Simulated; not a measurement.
# LuB2O3: what a guessed cell relaxes into, part 2 of 3

The task: take a trial cell of LuB2O3 to zero force and stress.

DFT PBE, scalar-relativistic, plane waves, PAW. The steps go on from the part before.

**4. Full relaxation**

The end of the coarse run is made exact in the group found at a tolerance of 0.06 Å and reduced to its primitive cell.

The input, input.yaml:

```yaml
crystal:
  lattice:
    - [4.5553434185, 0.0, 0.0]
    - [-2.2776717093, 3.9450431234, 0.0]
    - [0.0, 0.0, 4.1938271137]
  atoms:
    - { symbol: Lu, position: [0.0, 0.0, 0.0972083377] }
    - { symbol: B, position: [0.6666666667, 0.3333333333, 0.7245980331] }
    - { symbol: B, position: [0.3333333333, 0.6666666667, 0.7245980331] }
    - { symbol: O, position: [0.0, 0.5, 0.8745301687] }
    - { symbol: O, position: [0.5, 0.0, 0.8745301687] }
    - { symbol: O, position: [0.5, 0.5, 0.8745301687] }
basis:
  ecutwfc: 420
kpoints:
  mp_grid: { grid: [12, 12, 10] }
hamiltonian:
  xc: pbe
scf:
  occupations: { method: gaussian, width: 0.1 }
output:
  forces: true
  stress: true
  eigenvalues: true
relax:
  adjacent_minimum: "off"
  f_tol: 0.01
  max_steps: 80
  cell: { stress_tol: 0.05 }
```

Run with:

```sh
> dft run input.yaml --threads 1 --pin off --max-ram 2048MiB --backend cpu --events-out ev --progress --plain --runs-dir out
```

Standard output:

```text
Warning: RAYON_NUM_THREADS=1 ignored (pool sized by the plan → 1); use --threads N
Engine: dft, aarch64-unknown-linux-gnu
Pseudopotentials: kind: paw
Pseudopotential: Lu, paw, valence charge 25, recommended cutoff 420 eV (normal), Lu.paw
Pseudopotential: B, paw, valence charge 3, recommended cutoff 420 eV (normal), B.paw
Pseudopotential: O, paw, valence charge 6, recommended cutoff 420 eV (normal), O.paw
Functional definition: PBE
  parameter kappa = 0.804
  parameter beta = 0.06672455060314922
  exchange = pbe_x(kappa = kappa, mu = beta*pi^2/3)
  correlation = pbe_c(beta = beta)
Crystal: 6 atoms, lattice volume = 75.367 Å³
Basis set: ecut = 420 eV, 1473 PW (Γ), exchange–correlation on 64×64×60 points (8 copies of the dense FFT grid, shifted against one another)
Bands: 31, of which v1, the nominal top of the filled ones, is band 25 counted from 1 (24 counted from 0)
Symmetry: 12 space group operations
Space group: P6mm (ITA 183), of the structure as read, at distance tolerance 4.2e-5 Å
k-points: 114 of 1440 (time reversal used)
Non-local potential: Lu, projectors of the file, l = 0: 3, l = 1: 2, l = 2: 2, l = 3: 3
Non-local potential: B, projectors of the file, l = 0: 2, l = 1: 2, l = 2: 1
Non-local potential: O, projectors of the file, l = 0: 2, l = 1: 2, l = 2: 1
PAW form: soft (Blöchl's): semilocal exchange-correlation on the pseudo side does not see the compensation charge
PAW one-centre angular grid: Lu, 590 points (default); XC on 64 Gauss nodes
PAW one-centre angular grid: B, 110 points (default); XC on 64 Gauss nodes
PAW one-centre angular grid: O, 110 points (default); XC on 64 Gauss nodes
Initial density: superposition of atomic densities (neutral atoms: chi_scale 0, normalization atom), corrected by the library's trained network
Initial wavefunctions: pseudopotential atomic-orbital guess
Functional: x = pbe(κ = 0.804, μ = 0.2195149727645171), c = pbe(β = 0.06672455060314922)
SCF iter   1: F=—  HF=-16748.137273 eV  |F-HF|=—  |Δ(HF+E_count)|=         —  Δρ=1.59e-2  dr2=2.84e-1  ethr=1.77e-3  ⟨swp⟩=6.8  Hψ=17756  notcnv=0
preconditioner: auto → Kerker (q_TF=auto, 2.539 Å⁻¹)  [metal: Δε(μ)=0.030 eV  Ē_g=14.245 eV  σ=0.100 eV  W_gap=0.17  n_scr=20 (ndim 8)  ℏωp=29.3 eV  f_vac=0.000  D(μ)=2.43/eV (n_scr^D=20)]
SCF iter   2: F=—  HF=-16748.095448 eV  |F-HF|=—  |Δ(HF+E_count)|=   4.18e-2  Δρ=7.67e-3  dr2=6.90e-2  ethr=5.80e-4  ⟨swp⟩=2.5  Hψ=6724  notcnv=0  defer=86
SCF iter   3: F=—  HF=-16748.086117 eV  |F-HF|=—  |Δ(HF+E_count)|=   9.33e-3  Δρ=2.77e-3  dr2=1.36e-2  ethr=1.41e-4  ⟨swp⟩=3.2  Hψ=5622  notcnv=0  defer=87
SCF iter   4: F=—  HF=-16748.085074 eV  |F-HF|=—  |Δ(HF+E_count)|=   1.04e-3  Δρ=1.65e-3  dr2=2.16e-3  ethr=2.77e-5  ⟨swp⟩=2.0  Hψ=5862  notcnv=0  defer=86
SCF iter   5: F=—  HF=-16748.084937 eV  |F-HF|=—  |Δ(HF+E_count)|=   1.37e-4  Δρ=7.96e-4  dr2=4.92e-4  ethr=4.42e-6  ⟨swp⟩=2.5  Hψ=7628  notcnv=0  defer=129
SCF iter   6: F=—  HF=-16748.084507 eV  |F-HF|=—  |Δ(HF+E_count)|=   4.29e-4  Δρ=4.11e-4  dr2=1.37e-4  ethr=1.00e-6  ⟨swp⟩=3.0  Hψ=7966  notcnv=0  defer=146
SCF iter   7: F=—  HF=-16748.084534 eV  |F-HF|=—  |Δ(HF+E_count)|=   2.69e-5  Δρ=1.61e-4  dr2=2.46e-5  ethr=2.79e-7  ⟨swp⟩=2.1  Hψ=6207  notcnv=0  defer=150
SCF iter   8: F=—  HF=-16748.084548 eV  |F-HF|=—  |Δ(HF+E_count)|=   1.39e-5  Δρ=7.32e-5  dr2=3.26e-6  ethr=5.03e-8  ⟨swp⟩=2.0  Hψ=6055  notcnv=0  defer=150
SCF iter   9: F=—  HF=-16748.084550 eV  |F-HF|=—  |Δ(HF+E_count)|=   1.36e-6  Δρ=3.19e-5  dr2=6.19e-7  ethr=6.66e-9  ⟨swp⟩=2.1  Hψ=6176  notcnv=0  defer=150
SCF iter  10: F=-16748.084549 eV  HF=-16748.084550 eV  |F-HF|=3.18e-8  |Δ(HF+E_count)|=   1.94e-9  Δρ=8.75e-6  dr2=6.28e-8  ethr=2.04e-10  ⟨swp⟩=12.6  Hψ=24834  notcnv=0
SCF 1 converged in 10 iterations: F = -16748.084549 eV  dr2 = 6.28e-8
relax step   1: F+E_penalty+E_count = -16748.08454949 eV  Δ(F+E_penalty+E_count) = +0.000e0 eV  max|allowed force component| = 2.391e-2 eV/Å  Δτ_max = 0.0000 Å  P = +0.030 GPa  Ω = 75.367 Å³  (10 SCF iters, dr2 threshold 1.00e-7 eV, accepted)
Crystal: 6 atoms, lattice volume = 75.446 Å³
Initial density: handed on by an earlier stage of this run
Initial wavefunctions: those handed on with the density
iter 1 solved again at ethr=1.58e-6 eV; its pass at ethr=3.10e-3 eV (dr2=7.74e-4 eV) is discarded
SCF iter   1: F=—  HF=-16748.084628 eV  |F-HF|=—  |Δ(HF+E_count)|=         —  Δρ=9.42e-4  dr2=7.53e-4  ethr=1.58e-6  ⟨swp⟩=2.0  Hψ=17437  notcnv=0
preconditioner: auto → Kerker (q_TF=auto, 2.539 Å⁻¹)  [metal: Δε(μ)=0.003 eV  Ē_g=14.148 eV  σ=0.100 eV  W_gap=0.02  n_scr=20 (ndim 8)  ℏωp=29.3 eV  f_vac=0.000  D(μ)=2.88/eV (n_scr^D=20)]
SCF iter   2: F=—  HF=-16748.084452 eV  |F-HF|=—  |Δ(HF+E_count)|=   1.75e-4  Δρ=4.07e-4  dr2=1.71e-4  ethr=1.54e-6  ⟨swp⟩=1.1  Hψ=3686  notcnv=0
SCF iter   3: F=—  HF=-16748.084430 eV  |F-HF|=—  |Δ(HF+E_count)|=   2.20e-5  Δρ=2.41e-4  dr2=2.40e-5  ethr=3.50e-7  ⟨swp⟩=2.1  Hψ=6277  notcnv=0
SCF iter   4: F=—  HF=-16748.084440 eV  |F-HF|=—  |Δ(HF+E_count)|=   1.00e-5  Δρ=1.57e-4  dr2=1.13e-5  ethr=4.89e-8  ⟨swp⟩=2.6  Hψ=7050  notcnv=0
SCF iter   5: F=—  HF=-16748.084438 eV  |F-HF|=—  |Δ(HF+E_count)|=   2.11e-6  Δρ=7.46e-5  dr2=5.12e-6  ethr=2.31e-8  ⟨swp⟩=2.0  Hψ=5852  notcnv=0
SCF iter   6: F=—  HF=-16748.084437 eV  |F-HF|=—  |Δ(HF+E_count)|=   9.09e-7  Δρ=4.23e-5  dr2=1.70e-6  ethr=1.05e-8  ⟨swp⟩=1.5  Hψ=3839  notcnv=0
SCF iter   7: F=—  HF=-16748.084437 eV  |F-HF|=—  |Δ(HF+E_count)|=   2.73e-7  Δρ=1.12e-5  dr2=8.88e-8  ethr=3.47e-9  ⟨swp⟩=2.0  Hψ=6237  notcnv=0
SCF iter   8: F=-16748.084437 eV  HF=-16748.084437 eV  |F-HF|=8.97e-9  |Δ(HF+E_count)|=   8.55e-9  Δρ=3.90e-6  dr2=1.41e-8  ethr=7.29e-11  ⟨swp⟩=8.0  Hψ=21513  notcnv=0
SCF 2 converged in 8 iterations: F = -16748.084437 eV  dr2 = 1.41e-8
relax step   2: F+E_penalty+E_count = -16748.08443695 eV  Δ(F+E_penalty+E_count) = +1.125e-4 eV  max|allowed force component| = 7.289e-3 eV/Å  Δτ_max = 0.0042 Å  P = -0.049 GPa  Ω = 75.446 Å³  energy of the carried Pulay correction = -2.416e-4 eV  (8 SCF iters, dr2 threshold 3.57e-8 eV, accepted)
Crystal: 6 atoms, lattice volume = 75.386 Å³
iter 1 solved again at ethr=9.87e-7 eV; its pass at ethr=3.10e-3 eV (dr2=4.83e-4 eV) is discarded
SCF iter   1: F=—  HF=-16748.084773 eV  |F-HF|=—  |Δ(HF+E_count)|=         —  Δρ=8.40e-4  dr2=4.69e-4  ethr=9.87e-7  ⟨swp⟩=2.0  Hψ=17375  notcnv=0
preconditioner: auto → Kerker (q_TF=auto, 2.539 Å⁻¹)  [metal: Δε(μ)=0.003 eV  Ē_g=14.147 eV  σ=0.100 eV  W_gap=0.02  n_scr=20 (ndim 8)  ℏωp=29.3 eV  f_vac=0.000  D(μ)=2.83/eV (n_scr^D=20)]
SCF iter   2: F=—  HF=-16748.084643 eV  |F-HF|=—  |Δ(HF+E_count)|=   1.30e-4  Δρ=3.60e-4  dr2=1.06e-4  ethr=9.58e-7  ⟨swp⟩=1.8  Hψ=4113  notcnv=0
SCF iter   3: F=—  HF=-16748.084624 eV  |F-HF|=—  |Δ(HF+E_count)|=   1.87e-5  Δρ=2.11e-4  dr2=1.36e-5  ethr=2.17e-7  ⟨swp⟩=2.0  Hψ=6293  notcnv=0
SCF iter   4: F=—  HF=-16748.084636 eV  |F-HF|=—  |Δ(HF+E_count)|=   1.16e-5  Δρ=1.12e-4  dr2=8.66e-6  ethr=2.78e-8  ⟨swp⟩=2.5  Hψ=6358  notcnv=0
SCF iter   5: F=—  HF=-16748.084634 eV  |F-HF|=—  |Δ(HF+E_count)|=   1.68e-6  Δρ=6.97e-5  dr2=3.27e-6  ethr=1.77e-8  ⟨swp⟩=2.0  Hψ=5206  notcnv=0
SCF iter   6: F=—  HF=-16748.084633 eV  |F-HF|=—  |Δ(HF+E_count)|=   8.46e-7  Δρ=2.39e-5  dr2=5.23e-7  ethr=6.67e-9  ⟨swp⟩=2.0  Hψ=5821  notcnv=0
SCF iter   7: F=—  HF=-16748.084633 eV  |F-HF|=—  |Δ(HF+E_count)|=   1.41e-7  Δρ=8.85e-6  dr2=4.95e-8  ethr=1.07e-9  ⟨swp⟩=2.1  Hψ=6326  notcnv=0
SCF iter   8: F=-16748.084633 eV  HF=-16748.084633 eV  |F-HF|=5.78e-10  |Δ(HF+E_count)|=   5.73e-9  Δρ=2.26e-6  dr2=4.30e-9  ethr=2.89e-11  ⟨swp⟩=8.1  Hψ=21170  notcnv=0
SCF 3 converged in 8 iterations: F = -16748.084633 eV  dr2 = 4.30e-9
relax step   3: F+E_penalty+E_count = -16748.08463307 eV  Δ(F+E_penalty+E_count) = -1.961e-4 eV  max|allowed force component| = 6.681e-3 eV/Å  Δτ_max = 0.0041 Å  P = -0.000 GPa  Ω = 75.386 Å³  energy of the carried Pulay correction = -5.878e-5 eV  (8 SCF iters, dr2 threshold 1.42e-8 eV, accepted)
Initial wavefunctions: pseudopotential atomic-orbital guess (no wavefunctions were taken with the density)
iter 1 solved again at ethr=1.69e-7 eV; its pass at ethr=3.10e-3 eV (dr2=8.29e-5 eV) is discarded
SCF iter   1: F=—  HF=-16748.084725 eV  |F-HF|=—  |Δ(HF+E_count)|=         —  Δρ=9.48e-6  dr2=1.16e-8  ethr=1.69e-7  ⟨swp⟩=4.2  Hψ=30641  notcnv=0
eigensolver tolerance schedule: the retry pair's looser diagonalisation over-reported the residual by 7162.57 of it (diagonalisation noise at 0.64 of the residual, at the tolerance the schedule requests for it); recorded, not acted on — ethr = c·dr2/N_el stays at c = 1.0e-1
preconditioner: auto → Kerker (q_TF=auto, 2.539 Å⁻¹)  [metal: Δε(μ)=0.005 eV  Ē_g=14.147 eV  σ=0.100 eV  W_gap=0.03  n_scr=20 (ndim 8)  ℏωp=29.3 eV  f_vac=0.000  D(μ)=2.83/eV (n_scr^D=20)]
SCF iter   2: F=—  HF=-16748.084732 eV  |F-HF|=—  |Δ(HF+E_count)|=   6.77e-6  Δρ=5.26e-6  dr2=4.06e-9  ethr=2.36e-11  ⟨swp⟩=4.0  Hψ=11690  notcnv=0
SCF iter   3: F=—  HF=-16748.084732 eV  |F-HF|=—  |Δ(HF+E_count)|=   1.09e-8  Δρ=1.15e-6  dr2=8.83e-10  ethr=8.29e-12  ⟨swp⟩=2.0  Hψ=5917  notcnv=0
SCF iter   4: F=—  HF=-16748.084732 eV  |F-HF|=—  |Δ(HF+E_count)|=  1.31e-10  Δρ=4.31e-7  dr2=2.54e-10  ethr=1.80e-12  ⟨swp⟩=2.0  Hψ=6194  notcnv=0
SCF iter   5: F=—  HF=-16748.084732 eV  |F-HF|=—  |Δ(HF+E_count)|=    0.00e0  Δρ=2.52e-7  dr2=8.60e-11  ethr=1.00e-12  ⟨swp⟩=2.0  Hψ=5272  notcnv=0
SCF iter   6: F=-16748.084732 eV  HF=-16748.084732 eV  |F-HF|=1.09e-11  |Δ(HF+E_count)|=  3.64e-12  Δρ=1.22e-7  dr2=1.20e-11  ethr=1.00e-12  ⟨swp⟩=6.9  Hψ=19390  notcnv=0
SCF 4 converged in 6 iterations: F = -16748.084732 eV  dr2 = 1.20e-11
relax step   4: F+E_penalty+E_count = -16748.08473211 eV  Δ(F+E_penalty+E_count) = -9.904e-5 eV  max|allowed force component| = 6.623e-3 eV/Å  Δτ_max = 0.0000 Å  P = +0.001 GPa  Ω = 75.386 Å³  stress off target by 8.09e-2 GPa  SCF on the basis re-selected at this cell (its energy is not comparable with the rows above)  (6 SCF iters)
basis re-selected at this cell: Δ(F+E_penalty+E_count) = -9.904e-5 eV, ΔP = +0.002 GPa vs the last step (what re-selecting the basis moved, of the pressure what is left beyond the Pulay correction that the steps carried, after the strain that the cell walked since its last selection, with what the two solves' SCF thresholds leave and, on support functions, any second-order correction that the steps lacked; it is no measure of the basis error at this ecutwfc). This SCF's stress stands 8.09e-2 GPa from its target on what of the cell is left free (relax.cell.stress_tol is 5.00e-2 GPa) and its largest allowed force component is 6.62e-3 eV/Å (relax.f_tol is 1.00e-2 eV/Å): not within both, so this SCF does not close the relaxation
Crystal: 6 atoms, lattice volume = 75.489 Å³
iter 1 solved again at ethr=3.22e-7 eV; its pass at ethr=3.10e-3 eV (dr2=1.58e-4 eV) is discarded
SCF iter   1: F=—  HF=-16748.084428 eV  |F-HF|=—  |Δ(HF+E_count)|=         —  Δρ=3.17e-4  dr2=1.47e-4  ethr=3.22e-7  ⟨swp⟩=3.3  Hψ=20689  notcnv=0
preconditioner: auto → Kerker (q_TF=auto, 2.539 Å⁻¹)  [metal: Δε(μ)=0.010 eV  Ē_g=14.146 eV  σ=0.100 eV  W_gap=0.06  n_scr=20 (ndim 8)  ℏωp=29.3 eV  f_vac=0.000  D(μ)=2.78/eV (n_scr^D=20)]
SCF iter   2: F=—  HF=-16748.084405 eV  |F-HF|=—  |Δ(HF+E_count)|=   2.29e-5  Δρ=1.31e-4  dr2=2.50e-5  ethr=2.99e-7  ⟨swp⟩=1.1  Hψ=3544  notcnv=0
SCF iter   3: F=—  HF=-16748.084411 eV  |F-HF|=—  |Δ(HF+E_count)|=   6.30e-6  Δρ=7.33e-5  dr2=5.62e-6  ethr=5.10e-8  ⟨swp⟩=2.3  Hψ=6147  notcnv=0
SCF iter   4: F=—  HF=-16748.084405 eV  |F-HF|=—  |Δ(HF+E_count)|=   6.11e-6  Δρ=5.31e-5  dr2=2.67e-6  ethr=1.15e-8  ⟨swp⟩=2.1  Hψ=6371  notcnv=0
SCF iter   5: F=—  HF=-16748.084405 eV  |F-HF|=—  |Δ(HF+E_count)|=   8.01e-8  Δρ=2.41e-5  dr2=3.37e-7  ethr=5.46e-9  ⟨swp⟩=2.0  Hψ=6339  notcnv=0
SCF iter   6: F=—  HF=-16748.084405 eV  |F-HF|=—  |Δ(HF+E_count)|=   4.12e-8  Δρ=8.71e-6  dr2=1.01e-7  ethr=6.87e-10  ⟨swp⟩=2.6  Hψ=6307  notcnv=0
SCF iter   7: F=—  HF=-16748.084405 eV  |F-HF|=—  |Δ(HF+E_count)|=   6.74e-9  Δρ=7.72e-6  dr2=3.36e-8  ethr=2.06e-10  ⟨swp⟩=2.0  Hψ=5886  notcnv=0
SCF iter   8: F=-16748.084405 eV  HF=-16748.084405 eV  |F-HF|=4.63e-9  |Δ(HF+E_count)|=   9.56e-9  Δρ=1.68e-6  dr2=4.29e-9  ethr=3.34e-11  ⟨swp⟩=6.7  Hψ=18838  notcnv=0
SCF 5 converged in 8 iterations: F = -16748.084405 eV  dr2 = 4.29e-9
relax step   5: F+E_penalty+E_count = -16748.08440516 eV  Δ(F+E_penalty+E_count) = +3.269e-4 eV  max|allowed force component| = 3.060e-3 eV/Å  Δτ_max = 0.0007 Å  P = +0.004 GPa  Ω = 75.489 Å³  energy of the carried Pulay correction = -3.510e-4 eV  (8 SCF iters, dr2 threshold 1.64e-8 eV, accepted)
iter 1 solved again at ethr=1.78e-7 eV; its pass at ethr=3.10e-3 eV (dr2=8.71e-5 eV) is discarded
SCF iter   1: F=—  HF=-16748.084751 eV  |F-HF|=—  |Δ(HF+E_count)|=         —  Δρ=4.54e-5  dr2=5.21e-8  ethr=1.78e-7  ⟨swp⟩=4.1  Hψ=30579  notcnv=0
eigensolver tolerance schedule: the retry pair's looser diagonalisation over-reported the residual by 1671.21 of it (diagonalisation noise at 0.11 of the residual, at the tolerance the schedule requests for it); recorded, not acted on — ethr = c·dr2/N_el stays at c = 1.0e-1
preconditioner: auto → Kerker (q_TF=auto, 2.539 Å⁻¹)  [metal: Δε(μ)=0.002 eV  Ē_g=14.147 eV  σ=0.100 eV  W_gap=0.01  n_scr=20 (ndim 8)  ℏωp=29.3 eV  f_vac=0.000  D(μ)=2.78/eV (n_scr^D=20)]
SCF iter   2: F=—  HF=-16748.084767 eV  |F-HF|=—  |Δ(HF+E_count)|=   1.66e-5  Δρ=2.32e-5  dr2=1.53e-8  ethr=1.06e-10  ⟨swp⟩=3.5  Hψ=9524  notcnv=0
SCF iter   3: F=—  HF=-16748.084772 eV  |F-HF|=—  |Δ(HF+E_count)|=   4.12e-6  Δρ=1.87e-6  dr2=1.45e-9  ethr=3.13e-11  ⟨swp⟩=2.2  Hψ=6241  notcnv=0
SCF iter   4: F=—  HF=-16748.084772 eV  |F-HF|=—  |Δ(HF+E_count)|=   1.49e-8  Δρ=6.54e-7  dr2=5.31e-10  ethr=2.95e-12  ⟨swp⟩=3.1  Hψ=8264  notcnv=0
SCF iter   5: F=—  HF=-16748.084772 eV  |F-HF|=—  |Δ(HF+E_count)|=  2.73e-10  Δρ=3.83e-7  dr2=2.74e-10  ethr=1.08e-12  ⟨swp⟩=2.0  Hψ=5772  notcnv=0
SCF iter   6: F=—  HF=-16748.084772 eV  |F-HF|=—  |Δ(HF+E_count)|=  6.55e-11  Δρ=1.95e-7  dr2=7.36e-11  ethr=1.00e-12  ⟨swp⟩=1.8  Hψ=3677  notcnv=0
SCF iter   7: F=-16748.084772 eV  HF=-16748.084772 eV  |F-HF|=3.64e-12  |Δ(HF+E_count)|=  7.28e-12  Δρ=5.47e-8  dr2=3.20e-12  ethr=1.00e-12  ⟨swp⟩=6.0  Hψ=16850  notcnv=0
SCF 6 converged in 7 iterations: F = -16748.084772 eV  dr2 = 3.20e-12
relax step   6: F+E_penalty+E_count = -16748.08477152 eV  Δ(F+E_penalty+E_count) = -3.664e-4 eV  max|allowed force component| = 3.021e-3 eV/Å  Δτ_max = 0.0000 Å  P = +0.008 GPa  Ω = 75.489 Å³  stress off target by 2.23e-2 GPa  SCF on the basis re-selected at this cell (its energy is not comparable with the rows above)  (7 SCF iters)
basis re-selected at this cell: Δ(F+E_penalty+E_count) = -3.664e-4 eV, ΔP = +0.004 GPa vs the last step (what re-selecting the basis moved, of the pressure what is left beyond the Pulay correction that the steps carried, after the strain that the cell walked since its last selection, with what the two solves' SCF thresholds leave and, on support functions, any second-order correction that the steps lacked; it is no measure of the basis error at this ecutwfc). This SCF's stress stands 2.23e-2 GPa from its target on what of the cell is left free (relax.cell.stress_tol is 5.00e-2 GPa) and its largest allowed force component is 3.02e-3 eV/Å (relax.f_tol is 1.00e-2 eV/Å): within both
SCF converged after 7 iterations
Free energy (F): -16748.084772 eV
Harris-Foulkes:  -16748.084772 eV  (|F-HF|=3.64e-12)
Internal energy: -16748.070896 eV  (E = F + TS)
E sigma→0 (E₀):  -16748.077834 eV
Entropy (-TS):   -0.013875 eV (-2.313 meV/atom)
Fermi energy:    9.981152 eV
--- Per-component energies (eV) ---
  E_band       = -161.683749
  E_kinetic    = 1042.234607
  E_local      = -9122.979835  (includes V_loc(G=0)·N_el)
  E_nonlocal   = 743.884938
  E_hartree    = 3773.418515
  E_xc         = -500.271781
  E_vxc        = -612.557659  (∫ρ·V_xc dr)
  E_paw        = -8006.483007  (= ΣΔE_a)
  E_vpaw       = 240.889504  (= ΣTr[D̂ρ^β])
  E_aug_tail   = 0.007622  (compensation charges beyond the density's cutoff)
  E_ewald      = -4677.881956
  E_smearing   = -0.013875  (= −TS)
  E_closure    = -0.000000  (closes the sum)
  Σ components = -16748.084772   (vs F -16748.084772, Δ=0.00e0)
--- Forces (eV/Å), atoms counted from 1 ---
  atom   1  Lu     0.00000000     0.00000000     0.00009084
  atom   2  B     -0.00000000    -0.00000000    -0.00302075
  atom   3  B      0.00000000     0.00000000    -0.00302075
  atom   4  O      0.00000000    -0.00000000     0.00198453
  atom   5  O     -0.00000000     0.00000000     0.00198453
  atom   6  O      0.00000000    -0.00000000     0.00198453
  max |Σ_I F_I| component: 2.93e-6 eV/Å
--- Stress (GPa, compression-positive) ---
        0.022285      -0.000000      -0.000000
       -0.000000       0.022285      -0.000000
       -0.000000      -0.000000      -0.020568
  P = ⅓ Tr σ = 0.0080 GPa (0.080 kbar)
--- Band table (eV; the first three rows and the last of 114) ---
  k-point 0: bands = ["-47.8749", "-18.6001", "-18.4897", "-18.4897", "-13.9503", "-11.1493", "-11.1493", "-3.6588", "0.3488", "0.3488", "1.3144", "3.4471", "3.4471", "3.4526", "3.4540", "3.4570", "3.4570", "3.5186", "3.8449", "3.8449", "5.2414", "5.2414", "6.7440", "6.7849", "10.4334", "10.7122", "12.7949", "12.7949", "13.1132", "13.1132", "15.7716"]
  k-point 1: bands = ["-47.8749", "-18.6035", "-18.4894", "-18.4894", "-13.9466", "-11.1482", "-11.1482", "-3.6565", "0.3462", "0.3462", "1.2337", "3.4478", "3.4478", "3.4526", "3.4527", "3.4574", "3.4574", "3.5183", "3.8226", "3.8226", "5.2383", "5.2383", "6.7854", "6.9512", "10.3796", "10.8593", "12.8607", "12.8607", "13.0820", "13.0820", "15.5797"]
  k-point 2: bands = ["-47.8748", "-18.6123", "-18.4886", "-18.4886", "-13.9370", "-11.1454", "-11.1454", "-3.6508", "0.3390", "0.3390", "1.0397", "3.4489", "3.4495", "3.4495", "3.4529", "3.4586", "3.4586", "3.5176", "3.7646", "3.7646", "5.2314", "5.2314", "6.7861", "7.5187", "10.2444", "11.2864", "13.0049", "13.0049", "13.0363", "13.0363", "15.0279"]
  k-point 113: bands = ["-47.8740", "-18.6018", "-18.5574", "-18.5574", "-12.7004", "-12.7004", "-11.1955", "-0.8638", "-0.8638", "2.1287", "2.1287", "2.3023", "2.3995", "3.2744", "3.4021", "3.4021", "3.4764", "3.4764", "3.5264", "3.5342", "3.8491", "4.6253", "4.6253", "10.1260", "10.1260", "11.4705", "12.4322", "12.4322", "13.1196", "13.8480", "13.8480"]
--- Relaxed structure (4 steps of the walk, 4 accepted, 2 SCFs on fresh bases) ---
  F+E_penalty+E_count = -16748.08477152 eV   max|allowed force component| = 3.021e-3 eV/Å   (the final SCF, on the basis selected at the relaxed cell)
  cell:  # Å, volume = 75.4892 Å³
    - [4.5520210407045845, 2.8846342598967815e-11, -7.943769500636261e-19]
    - [-2.276010520377274, 3.9421658597970253, 4.575613633284772e-19]
    - [-7.3133445398215955e-19, 6.418014909681726e-20, 4.206739286530896]
  atoms:
    - { symbol: Lu, position: [-1.23295332760783e-19, 9.022048917137387e-31, 0.09901775303347925] }
    - { symbol: B, position: [0.6666666666666667, 0.33333333333333326, 0.7244160262731373] }
    - { symbol: B, position: [0.33333333333333337, 0.6666666666666667, 0.7244160262731373] }
    - { symbol: O, position: [1.333109666559903e-19, 0.49999999999999994, 0.874048368140082] }
    - { symbol: O, position: [0.5, -4.443504965837123e-28, 0.874048368140082] }
    - { symbol: O, position: [0.5, 0.49999999999999994, 0.874048368140082] }
```

Wall time 3.9 min (1 thread of Arm Neoverse V1, shared host); peak memory 0.48 GiB.

The steps of the relaxation:

| step | energy from step 1 (eV/cell) | largest force component (eV/Å) | pressure (GPa) | volume (Å³) |
| --- | --- | --- | --- | --- |
| 1 | 0.0000 | 0.0239 | 0.03 | 75.37 |
| 2 | 0.0001 | 0.0073 | -0.05 | 75.45 |
| 3 | -0.0001 | 0.0067 | 0.00 | 75.39 |
| 4 | -0.0002 | 0.0066 | 0.00 | 75.39 |
| 5 | 0.0001 | 0.0031 | 0.00 | 75.49 |
| 6 | -0.0002 | 0.0030 | 0.01 | 75.49 |

Step 1 is the start. Steps 4, 6 each repeat the geometry before them on a plane-wave basis chosen anew, so the energy can jump there without any move.

|  | before | after | change |
| --- | --- | --- | --- |
| a (Å) | 4.555 | 4.552 | -0.1 % |
| b (Å) | 4.555 | 4.552 | -0.1 % |
| c (Å) | 4.194 | 4.207 | +0.3 % |
| volume (Å³/atom) | 12.56 | 12.58 | +0.2 % |
| shortest distance (Å) | 1.458 | 1.457 | 0.0 % |
| space group (0.01 Å) | P6mm | P6mm | same |

Forces and stress were held to the start's 12 operations: a distortion of lower symmetry was not tested.

(Continued in part 3 of 3.)
